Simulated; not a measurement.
# Rb2BaS2: properties of a relaxed candidate, part 2 of 4

Aim: for this structure of Rb2BaS2, see whether it has a gap, which orbitals make up the states near it and how charge is shared, tighten the relaxation, compute its phonons and locate the band edges and the effective masses.

DFT PBE, scalar-relativistic, plane waves, PAW. The steps go on from the part before.

## (4) A stricter relaxation, on the response runs' mesh and smearing

The input, input.yaml:

```yaml
crystal:
  lattice:
    - [4.9375118257, 0.0, 0.0]
    - [-2.4687559129, 4.2760106726, 0.0]
    - [0.0, 0.0, 8.6244044963]
  atoms:
    - { symbol: Rb, position: [0.6666666667, 0.3333333333, 0.3604235188] }
    - { symbol: Rb, position: [0.3333333333, 0.6666666667, 0.6395764812] }
    - { symbol: Ba, position: [0.0, 0.0, 0.0] }
    - { symbol: S, position: [0.6666666667, 0.3333333333, 0.8020654664] }
    - { symbol: S, position: [0.3333333333, 0.6666666667, 0.1979345336] }
basis:
  ecutwfc: 420
kpoints:
  mp_grid: { grid: [6, 6, 4] }
hamiltonian:
  xc: pbe
scf:
  occupations: { method: fixed }
output:
  forces: true
  stress: true
  eigenvalues: true
relax:
  adjacent_minimum: "off"
  f_tol: 0.001
  max_steps: 60
  cell: { stress_tol: 0.01 }
```

The run is started by

```console
> dft run input.yaml --threads 1 --pin off --max-ram 2560MiB --backend cpu --events-out ev --progress --plain --runs-dir out
```

The log of the run:

```text
Warning: RAYON_NUM_THREADS=1 ignored (pool sized by the plan → 1); use --threads N
Engine: dft, aarch64-unknown-linux-gnu
Pseudopotentials: kind: paw
Pseudopotential: Rb, paw, valence charge 9, recommended cutoff 420 eV (normal), Rb.paw
Pseudopotential: Ba, paw, valence charge 10, recommended cutoff 420 eV (normal), Ba.paw
Pseudopotential: S, paw, valence charge 6, recommended cutoff 420 eV (normal), S.paw
Functional definition: PBE
  parameter kappa = 0.804
  parameter beta = 0.06672455060314922
  exchange = pbe_x(kappa = kappa, mu = beta*pi^2/3)
  correlation = pbe_c(beta = beta)
Crystal: 5 atoms, lattice volume = 182.086 Å³
Basis set: ecut = 420 eV, 3563 PW (Γ), exchange–correlation on 72×72×120 points (8 copies of the dense FFT grid, shifted against one another)
Bands: 25, of which v1, the nominal top of the filled ones, is band 20 counted from 1 (19 counted from 0)
Symmetry: 12 space group operations
Space group: P-3m1 (ITA 164), of the structure as read, at distance tolerance 5.7e-5 Å
k-points: 24 of 144
Non-local potential: Rb, projectors of the file, l = 0: 3, l = 1: 2, l = 2: 2
Non-local potential: Ba, projectors of the file, l = 0: 3, l = 1: 2, l = 2: 2, l = 3: 2
Non-local potential: S, projectors of the file, l = 0: 2, l = 1: 2, l = 2: 2
PAW form: soft (Blöchl's): semilocal exchange-correlation on the pseudo side does not see the compensation charge
PAW one-centre angular grid: Rb, 110 points (default); XC on 64 Gauss nodes
PAW one-centre angular grid: Ba, 194 points (default); XC on 64 Gauss nodes
PAW one-centre angular grid: S, 110 points (default); XC on 64 Gauss nodes
Initial density: superposition of atomic densities (neutral atoms: chi_scale 0, normalization atom), corrected by the library's trained network
Initial wavefunctions: pseudopotential atomic-orbital guess
Functional: x = pbe(κ = 0.804, μ = 0.2195149727645171), c = pbe(β = 0.06672455060314922)
SCF iter   1: F=—  HF=-14295.255345 eV  |F-HF|=—  |Δ(HF+E_count)|=         —  Δρ=1.04e-3  dr2=1.33e-2  ethr=1.77e-3  ⟨swp⟩=5.1  Hψ=2515  notcnv=0  defer=57
preconditioner: auto → Resta (q_TF=auto, 2.119 Å⁻¹)  ε∞=3.0  [insulator: Δε(μ)=2.307 eV  Ē_g=11.345 eV  n_scr=34 (ndim 8)  ℏωp=16.0 eV  f_vac=0.060  ε∞_Penn≈3.0]
SCF iter   2: F=—  HF=-14295.252599 eV  |F-HF|=—  |Δ(HF+E_count)|=   2.75e-3  Δρ=5.17e-4  dr2=2.06e-3  ethr=3.33e-5  ⟨swp⟩=3.0  Hψ=1236  notcnv=0  defer=70
SCF iter   3: F=—  HF=-14295.252957 eV  |F-HF|=—  |Δ(HF+E_count)|=   3.58e-4  Δρ=2.68e-4  dr2=3.92e-4  ethr=5.15e-6  ⟨swp⟩=3.0  Hψ=824  notcnv=0  defer=70
SCF iter   4: F=—  HF=-14295.253368 eV  |F-HF|=—  |Δ(HF+E_count)|=   4.11e-4  Δρ=1.04e-4  dr2=4.65e-5  ethr=9.80e-7  ⟨swp⟩=3.0  Hψ=856  notcnv=0  defer=68
SCF iter   5: F=—  HF=-14295.253450 eV  |F-HF|=—  |Δ(HF+E_count)|=   8.18e-5  Δρ=3.17e-5  dr2=4.46e-6  ethr=1.16e-7  ⟨swp⟩=2.8  Hψ=985  notcnv=0  defer=68
SCF iter   6: F=—  HF=-14295.253468 eV  |F-HF|=—  |Δ(HF+E_count)|=   1.87e-5  Δρ=8.22e-6  dr2=2.20e-7  ethr=1.12e-8  ⟨swp⟩=2.0  Hψ=949  notcnv=0  defer=69
SCF iter   7: F=-14295.253470 eV  HF=-14295.253470 eV  |F-HF|=2.32e-8  |Δ(HF+E_count)|=   1.19e-6  Δρ=1.70e-6  dr2=8.99e-9  ethr=2.50e-10  ⟨swp⟩=14.4  Hψ=4356  notcnv=0
SCF 1 converged in 7 iterations: F = -14295.253470 eV  dr2 = 8.99e-9
relax step   1: F+E_penalty+E_count = -14295.25346962 eV  Δ(F+E_penalty+E_count) = +0.000e0 eV  max|allowed force component| = 2.970e-3 eV/Å  Δτ_max = 0.0000 Å  P = -0.008 GPa  Ω = 182.086 Å³  (7 SCF iters, dr2 threshold 1.00e-7 eV, accepted)
Crystal: 5 atoms, lattice volume = 182.038 Å³
Basis set: ecut = 420 eV, 3539 PW (Γ), exchange–correlation on 72×72×120 points (8 copies of the dense FFT grid, shifted against one another)
Initial density: handed on by an earlier stage of this run
Initial wavefunctions: those handed on with the density
iter 1 solved again at ethr=1.12e-8 eV; its pass at ethr=3.10e-3 eV (dr2=4.49e-6 eV) is discarded
SCF iter   1: F=—  HF=-14295.253505 eV  |F-HF|=—  |Δ(HF+E_count)|=         —  Δρ=3.09e-5  dr2=4.12e-6  ethr=1.12e-8  ⟨swp⟩=2.7  Hψ=2743  notcnv=0  defer=23
preconditioner: auto → Resta (q_TF=auto, 2.119 Å⁻¹)  ε∞=3.0  [insulator: Δε(μ)=2.300 eV  Ē_g=11.345 eV  n_scr=34 (ndim 8)  ℏωp=16.0 eV  f_vac=0.065  ε∞_Penn≈3.0]
SCF iter   2: F=—  HF=-14295.253478 eV  |F-HF|=—  |Δ(HF+E_count)|=   2.76e-5  Δρ=1.27e-5  dr2=4.35e-7  ethr=1.03e-8  ⟨swp⟩=2.0  Hψ=909  notcnv=0  defer=23
SCF iter   3: F=—  HF=-14295.253478 eV  |F-HF|=—  |Δ(HF+E_count)|=   1.11e-8  Δρ=4.27e-6  dr2=3.63e-8  ethr=1.09e-9  ⟨swp⟩=2.2  Hψ=863  notcnv=0  defer=23
SCF iter   4: F=—  HF=-14295.253478 eV  |F-HF|=—  |Δ(HF+E_count)|=   3.83e-8  Δρ=1.07e-6  dr2=4.44e-9  ethr=9.08e-11  ⟨swp⟩=2.0  Hψ=886  notcnv=0  defer=23
SCF iter   5: F=-14295.253478 eV  HF=-14295.253478 eV  |F-HF|=1.46e-9  |Δ(HF+E_count)|=   7.40e-9  Δρ=3.87e-7  dr2=5.36e-10  ethr=1.38e-12  ⟨swp⟩=9.8  Hψ=3668  notcnv=0
SCF 2 converged in 5 iterations: F = -14295.253478 eV  dr2 = 5.36e-10
relax step   2: F+E_penalty+E_count = -14295.25347792 eV  Δ(F+E_penalty+E_count) = -8.300e-6 eV  max|allowed force component| = 1.113e-3 eV/Å  Δτ_max = 0.0009 Å  P = -0.003 GPa  Ω = 182.038 Å³  energy of the carried Pulay correction = +2.846e-7 eV  (5 SCF iters, dr2 threshold 5.51e-10 eV, accepted)
Crystal: 5 atoms, lattice volume = 182.001 Å³
iter 1 solved again at ethr=1.46e-8 eV; its pass at ethr=3.10e-3 eV (dr2=5.86e-6 eV) is discarded
SCF iter   1: F=—  HF=-14295.253515 eV  |F-HF|=—  |Δ(HF+E_count)|=         —  Δρ=3.14e-5  dr2=5.22e-6  ethr=1.46e-8  ⟨swp⟩=2.8  Hψ=2730  notcnv=0  defer=24
preconditioner: auto → Resta (q_TF=auto, 2.119 Å⁻¹)  ε∞=3.0  [insulator: Δε(μ)=2.301 eV  Ē_g=11.346 eV  n_scr=34 (ndim 8)  ℏωp=16.0 eV  f_vac=0.065  ε∞_Penn≈3.0]
SCF iter   2: F=—  HF=-14295.253547 eV  |F-HF|=—  |Δ(HF+E_count)|=   3.19e-5  Δρ=1.37e-5  dr2=5.62e-7  ethr=1.30e-8  ⟨swp⟩=2.0  Hψ=901  notcnv=0  defer=24
SCF iter   3: F=—  HF=-14295.253480 eV  |F-HF|=—  |Δ(HF+E_count)|=   6.67e-5  Δρ=4.25e-6  dr2=3.47e-8  ethr=1.41e-9  ⟨swp⟩=2.1  Hψ=895  notcnv=0  defer=24
SCF iter   4: F=—  HF=-14295.253480 eV  |F-HF|=—  |Δ(HF+E_count)|=   3.07e-8  Δρ=1.04e-6  dr2=3.41e-9  ethr=8.66e-11  ⟨swp⟩=2.9  Hψ=986  notcnv=0  defer=24
SCF iter   5: F=—  HF=-14295.253480 eV  |F-HF|=—  |Δ(HF+E_count)|=   5.62e-9  Δρ=3.50e-7  dr2=4.27e-10  ethr=8.53e-12  ⟨swp⟩=2.0  Hψ=862  notcnv=0  defer=24
SCF iter   6: F=-14295.253480 eV  HF=-14295.253480 eV  |F-HF|=1.20e-10  |Δ(HF+E_count)|=   1.33e-9  Δρ=1.12e-7  dr2=6.65e-11  ethr=1.00e-12  ⟨swp⟩=9.3  Hψ=3527  notcnv=0
SCF 3 converged in 6 iterations: F = -14295.253480 eV  dr2 = 6.65e-11
relax step   3: F+E_penalty+E_count = -14295.25348050 eV  Δ(F+E_penalty+E_count) = -2.576e-6 eV  max|allowed force component| = 4.562e-4 eV/Å  Δτ_max = 0.0010 Å  P = -0.000 GPa  Ω = 182.001 Å³  energy of the carried Pulay correction = +5.075e-7 eV  (6 SCF iters, dr2 threshold 7.74e-11 eV, accepted)
Initial wavefunctions: pseudopotential atomic-orbital guess (no wavefunctions were taken with the density)
iter 1 solved again at ethr=3.67e-7 eV; its pass at ethr=3.10e-3 eV (dr2=1.47e-4 eV) is discarded
SCF iter   1: F=—  HF=-14295.253510 eV  |F-HF|=—  |Δ(HF+E_count)|=         —  Δρ=1.42e-6  dr2=2.40e-9  ethr=3.67e-7  ⟨swp⟩=3.1  Hψ=4255  notcnv=0  defer=70
eigensolver tolerance schedule: the retry pair's looser diagonalisation over-reported the residual by 61025.58 of it (diagonalisation noise at an unbounded share of the residual, at the tolerance the schedule requests for it); recorded, not acted on — ethr = c·dr2/N_el stays at c = 1.0e-1
preconditioner: auto → Resta (q_TF=auto, 2.119 Å⁻¹)  ε∞=3.0  [insulator: Δε(μ)=2.302 eV  Ē_g=11.354 eV  n_scr=34 (ndim 8)  ℏωp=16.0 eV  f_vac=0.065  ε∞_Penn≈3.0]
SCF iter   2: F=—  HF=-14295.253480 eV  |F-HF|=—  |Δ(HF+E_count)|=   3.00e-5  Δρ=7.85e-7  dr2=1.05e-9  ethr=6.01e-12  ⟨swp⟩=4.0  Hψ=1920  notcnv=0  defer=66
SCF iter   3: F=—  HF=-14295.253480 eV  |F-HF|=—  |Δ(HF+E_count)|=  1.24e-10  Δρ=5.07e-7  dr2=3.77e-10  ethr=2.62e-12  ⟨swp⟩=1.8  Hψ=863  notcnv=0  defer=66
SCF iter   4: F=—  HF=-14295.253480 eV  |F-HF|=—  |Δ(HF+E_count)|=  7.28e-12  Δρ=2.30e-7  dr2=7.65e-11  ethr=1.00e-12  ⟨swp⟩=2.5  Hψ=1068  notcnv=0  defer=66
SCF iter   5: F=—  HF=-14295.253480 eV  |F-HF|=—  |Δ(HF+E_count)|=  3.09e-11  Δρ=4.83e-8  dr2=3.85e-12  ethr=1.00e-12  ⟨swp⟩=2.8  Hψ=1084  notcnv=0  defer=66
SCF iter   6: F=—  HF=-14295.253480 eV  |F-HF|=—  |Δ(HF+E_count)|=  5.46e-12  Δρ=5.58e-8  dr2=4.09e-12  ethr=1.00e-12  ⟨swp⟩=13.9  Hψ=4279  notcnv=0
SCF iter   7: F=-14295.253480 eV  HF=-14295.253480 eV  |F-HF|=3.64e-12  |Δ(HF+E_count)|=  3.64e-12  Δρ=3.89e-8  dr2=1.90e-12  ethr=1.00e-12  ⟨swp⟩=4.0  Hψ=2411  notcnv=0
SCF 4 converged in 7 iterations: F = -14295.253480 eV  dr2 = 1.90e-12
relax step   4: F+E_penalty+E_count = -14295.25347979 eV  Δ(F+E_penalty+E_count) = +7.042e-7 eV  max|allowed force component| = 4.554e-4 eV/Å  Δτ_max = 0.0000 Å  P = -0.000 GPa  Ω = 182.001 Å³  stress off target by 8.63e-4 GPa  SCF on the basis re-selected at this cell (its energy is not comparable with the rows above)  (7 SCF iters)
basis re-selected at this cell: Δ(F+E_penalty+E_count) = +7.042e-7 eV, ΔP = -0.000 GPa vs the last step (what re-selecting the basis moved, of the pressure what is left beyond the Pulay correction that the steps carried, after the strain that the cell walked since its last selection, with what the two solves' SCF thresholds leave and, on support functions, any second-order correction that the steps lacked; it is no measure of the basis error at this ecutwfc). This SCF's stress stands 8.63e-4 GPa from its target on what of the cell is left free (relax.cell.stress_tol is 1.00e-2 GPa) and its largest allowed force component is 4.55e-4 eV/Å (relax.f_tol is 1.00e-3 eV/Å): within both
SCF converged after 7 iterations
Free energy (F): -14295.253480 eV
Harris-Foulkes:  -14295.253480 eV  (|F-HF|=3.64e-12)
Internal energy: -14295.253480 eV  (E = F + TS)
E sigma→0 (E₀):  -14295.253480 eV
Fermi energy:    4.187184 eV
--- Per-component energies (eV) ---
  E_band       = -228.135116
  E_kinetic    = 768.489491
  E_local      = -1696.328144  (includes V_loc(G=0)·N_el)
  E_nonlocal   = 459.786387
  E_hartree    = 473.470387
  E_xc         = -626.069238
  E_vxc        = -587.644206  (∫ρ·V_xc dr)
  E_paw        = -11662.233793  (= ΣΔE_a)
  E_vpaw       = -119.379412  (= ΣTr[D̂ρ^β])
  E_aug_tail   = -0.000000  (compensation charges beyond the density's cutoff)
  E_ewald      = -2012.368568
  E_smearing   = -0.000000  (= −TS)
  E_closure    = 0.000000  (closes the sum)
  Σ components = -14295.253480   (vs F -14295.253480, Δ=0.00e0)
--- Forces (eV/Å), atoms counted from 1 ---
  atom   1  Rb     0.00000000    -0.00000000     0.00001869
  atom   2  Rb    -0.00000000     0.00000000    -0.00001869
  atom   3  Ba    -0.00000000     0.00000000     0.00000000
  atom   4  S      0.00000000    -0.00000000     0.00045540
  atom   5  S     -0.00000000     0.00000000    -0.00045540
  max |Σ_I F_I| component: 1.85e-17 eV/Å
--- Stress (GPa, compression-positive) ---
        0.000110       0.000000       0.000000
        0.000000       0.000110      -0.000000
        0.000000      -0.000000      -0.000863
  P = ⅓ Tr σ = -0.0002 GPa (-0.002 kbar)
--- Band table (eV; the first three rows and the last of 24) ---
  k-point 0: bands = ["-22.1203", "-22.0571", "-21.9731", "-7.6471", "-7.2166", "-7.2166", "-6.5296", "-6.2504", "-6.2504", "-6.1921", "-6.0242", "-6.0242", "-5.5677", "-5.0407", "2.9832", "3.5208", "3.5208", "3.9756", "4.0377", "4.0377", "6.4892", "8.2619", "8.2619", "8.8756", "9.4421"]
  k-point 1: bands = ["-22.1177", "-22.0614", "-21.9713", "-7.6420", "-7.2166", "-7.2166", "-6.5054", "-6.2797", "-6.2494", "-6.2494", "-6.0252", "-6.0252", "-5.4523", "-5.0954", "3.0110", "3.4910", "3.4910", "3.8342", "4.0794", "4.0794", "6.8362", "8.3559", "8.3559", "8.5557", "9.2721"]
  k-point 2: bands = ["-22.1147", "-22.0661", "-21.9696", "-7.6368", "-7.2167", "-7.2167", "-6.4474", "-6.3894", "-6.2483", "-6.2483", "-6.0263", "-6.0263", "-5.2654", "-5.2332", "3.0475", "3.4649", "3.4649", "3.6980", "4.1177", "4.1177", "7.3851", "7.9741", "8.4772", "8.4772", "9.2299"]
  k-point 23: bands = ["-22.1014", "-22.0141", "-22.0141", "-7.5176", "-7.5176", "-7.4188", "-6.5766", "-6.5766", "-6.3817", "-6.0916", "-6.0916", "-6.0374", "-5.0507", "-5.0507", "3.4153", "3.5525", "3.5525", "3.9045", "3.9045", "4.0751", "7.7067", "8.3927", "8.7791", "8.7791", "9.6628"]
--- Relaxed structure (3 steps of the walk, 3 accepted, 1 SCFs on fresh bases) ---
  F+E_penalty+E_count = -14295.25347979 eV   max|allowed force component| = 4.554e-4 eV/Å   (the final SCF, on the basis selected at the relaxed cell)
  cell:  # Å, volume = 182.0014 Å³
    - [4.935477551239627, 2.885570261275675e-11, -1.8721349646273178e-20]
    - [-2.4677387756448033, 4.2742489391669025, 9.360674823152338e-21]
    - [-3.270078083148121e-20, -1.7504955242846879e-31, 8.627515971552446]
  atoms:
    - { symbol: Rb, position: [0.6666666666666666, 0.33333333333333337, 0.3606420874297864] }
    - { symbol: Rb, position: [0.3333333333333333, 0.6666666666666666, 0.6393579125702137] }
    - { symbol: Ba, position: [-4.257912689886551e-35, -9.458472377438092e-35, 6.285663972223494e-22] }
    - { symbol: S, position: [0.6666666666666666, 0.33333333333333337, 0.802022808542362] }
    - { symbol: S, position: [0.3333333333333333, 0.6666666666666666, 0.19797719145763798] }
```

Wall time 31 s (1 thread of Arm Neoverse V1, shared host); peak memory 0.45 GiB.

The steps of the relaxation:

```csv
step,E - E(step 1) (eV/cell),largest force component (eV/Å),pressure (GPa),volume (Å³)
1,0.0000,0.0030,-0.01,182.09
2,0.0000,0.0011,0.00,182.04
3,0.0000,0.0005,0.00,182.00
4,0.0000,0.0005,0.00,182.00
```

Step 1 is the start. Step 4 repeats the geometry before it on a plane-wave basis chosen anew for that cell, so its energy need not be comparable with the rows above.

|  | before | after | change |
| --- | --- | --- | --- |
| a (Å) | 4.938 | 4.935 | 0.0 % |
| b (Å) | 4.938 | 4.935 | 0.0 % |
| c (Å) | 8.624 | 8.628 | 0.0 % |
| volume (Å³/atom) | 36.42 | 36.40 | 0.0 % |
| shortest distance (Å) | 3.177 | 3.176 | 0.0 % |
| space group (0.01 Å) | P-3m1 | P-3m1 | same |

The run keeps the 12 symmetry operations of the start, so it could not have lowered the symmetry.

## (5) The same system, input altered

The input, input.yaml:

```yaml
crystal:
  lattice:
    - [4.9354775512, 0.0, 0.0]
    - [-2.4677387756, 4.2742489392, 0.0]
    - [0.0, 0.0, 8.6275159716]
  atoms:
    - { symbol: rb, position: [0.6666666667, 0.3333333333, 0.3606420874] }
    - { symbol: Rb, position: [0.3333333333, 0.6666666667, 0.6393579126] }
    - { symbol: Ba, position: [0.0, 0.0, 0.0] }
    - { symbol: S, position: [0.6666666667, 0.3333333333, 0.8020228085] }
    - { symbol: S, position: [0.3333333333, 0.6666666667, 0.1979771915] }
basis:
  ecutwfc: 420
kpoints:
  mp_grid: { grid: [6, 6, 4] }
hamiltonian:
  xc: pbe
scf:
  occupations: { method: fixed }
  max_iter: 60
output:
  forces: true
  eigenvalues: true
  stress: true
```

The run is started by

```console
> dft run input.yaml --threads 1 --pin off --max-ram 2560MiB --backend cpu --events-out ev --progress --plain --runs-dir out
```

The log of the run:

```text
Error: YAML parse error: error: line 7 column 17: `rb` is not an element symbol (H … Og, case-exact)
 --> <input>:7:17
  |
5 |     - [0.0, 0.0, 8.6275159716]
6 |   atoms:
7 |     - { symbol: rb, position: [0.6666666667, 0.3333333333, 0.3606420874] }
  |                 ^ `rb` is not an element symbol (H … Og, case-exact)
8 |     - { symbol: Rb, position: [0.3333333333, 0.6666666667, 0.6393579126] }
9 |     - { symbol: Ba, position: [0.0, 0.0, 0.0] }
  |
```

Wall time 0.02 s (1 thread of Arm Neoverse V1, shared host); peak memory 0.02 GiB.

## (6) Reading the log

The run ended at the input check. The line that matters: «line 7 column 17: `rb` is not an element symbol (H … Og, case-exact)»

One of the atoms is labelled with something that isn't a chemical symbol in the accepted spelling.

Remedy: mend the symbol.

(Part 2 of 4 ends here.)
